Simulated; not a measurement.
# LiBe: one candidate structure, part 4 of 4

Aim: relax LiBe from this start, structure listed in a database for this formula (P2_1/m, No. 11), and see where it ends.

DFT PBE, scalar-relativistic, plane waves, PAW. Earlier steps stand in the parts before.

## Step 5: Changing settings: ecutwfc 700 eV, accuracy low

Contents of input.yaml:

```yaml
crystal:
  lattice:
    - [2.6268029895, 0.0, 0.0901008513]
    - [0.0, 2.7139186511, 0.0]
    - [-0.2335430352, 0.0, 6.7875435482]
  atoms:
    - { symbol: Li, position: [0.7500384046, 0.25, 0.1737519257] }
    - { symbol: Li, position: [0.2499615954, 0.75, 0.8262480743] }
    - { symbol: Be, position: [0.7500070484, 0.25, 0.5706547192] }
    - { symbol: Be, position: [0.2499929516, 0.75, 0.4293452808] }
basis:
  ecutwfc: "700 eV"
kpoints:
  mp_grid: { grid: [18, 16, 8] }
hamiltonian:
  xc: pbe
scf:
  occupations: { method: gaussian, width: 0.1 }
output:
  forces: true
  eigenvalues: true
  stress: true
accuracy: low
```

Started as:

```sh
$ dft run input.yaml --threads 1 --pin off --max-ram 2560MiB --backend cpu --events-out ev --progress --plain --runs-dir out
```

Standard output (excerpt; [...] marks lines left out):

```text
Warning: RAYON_NUM_THREADS=1 ignored (pool sized by the plan → 1); use --threads N
[...]
Pseudopotentials: kind: paw
Pseudopotential: Li, paw, valence charge 3, recommended cutoff 420 eV (normal), Li.paw
Pseudopotential: Be, paw, valence charge 2, recommended cutoff 420 eV (normal), Be.paw
Functional definition: PBE
[...]
Crystal: 4 atoms, lattice volume = 48.445 Å³
[...]
  atom   3  Be     0.00002547     0.00000000     0.00045458
  atom   4  Be    -0.00002547    -0.00000000    -0.00045458
[...]
--- Stress (GPa, compression-positive) ---
        0.005280      -0.000000       0.005349
       -0.000000      -0.007699      -0.000000
        0.005349      -0.000000       0.024262
  P = ⅓ Tr σ = 0.0073 GPa (0.073 kbar)
--- Band table (eV; the first three rows and the last of 666) ---
  k-point 0: bands = ["-42.2554", "-42.2409", "-4.6344", "-0.4772", "0.9156", "6.3984", "8.7006", "9.6569", "9.7718"]
[...]
```

Wall time 39 s (1 thread of Arm Neoverse V1, shared host); peak memory 0.83 GiB.

| run | ending | energy change | pressure (GPa) | gap (eV) | force (eV/Å) | cycles | time |
| --- | --- | --- | --- | --- | --- | --- | --- |
| step 4 | converged | 0 | 0.0 | 0.00 | 0.00 | - | 3.5 min |
| variant | converged | -0.2 meV/atom | 0.0 | 0.00 | 0.00 | 6 | 39 s |

Changing the cutoff and accuracy level leaves the energy as it was (-0.2 meV/atom).

## Step 6: Results

What follows sums up all 4 parts. Changes of volume or cell count from the first structure of part 1.

Formation energies count from the elements, computed with the same settings in runs not shown here.

```
                          quantity                                                                      value
                              cell  a = 2.628 Å, b = 2.714 Å, c = 6.792 Å, α = 90.00°, β = 90.00°, γ = 90.00°
                       space group                                                              Pmmn (No. 59)
                            volume                                                              12.11 Å³/atom
                   gap on the mesh                                                               none (metal)
formation energy from the elements                                                             +0.137 eV/atom
```

The structure ended in another space group than at the start: P2_1/m to Pmmn. The formation energy of +0.14 eV/atom is positive, so the elements lie lower than this structure; another structure of the compound can lie lower.
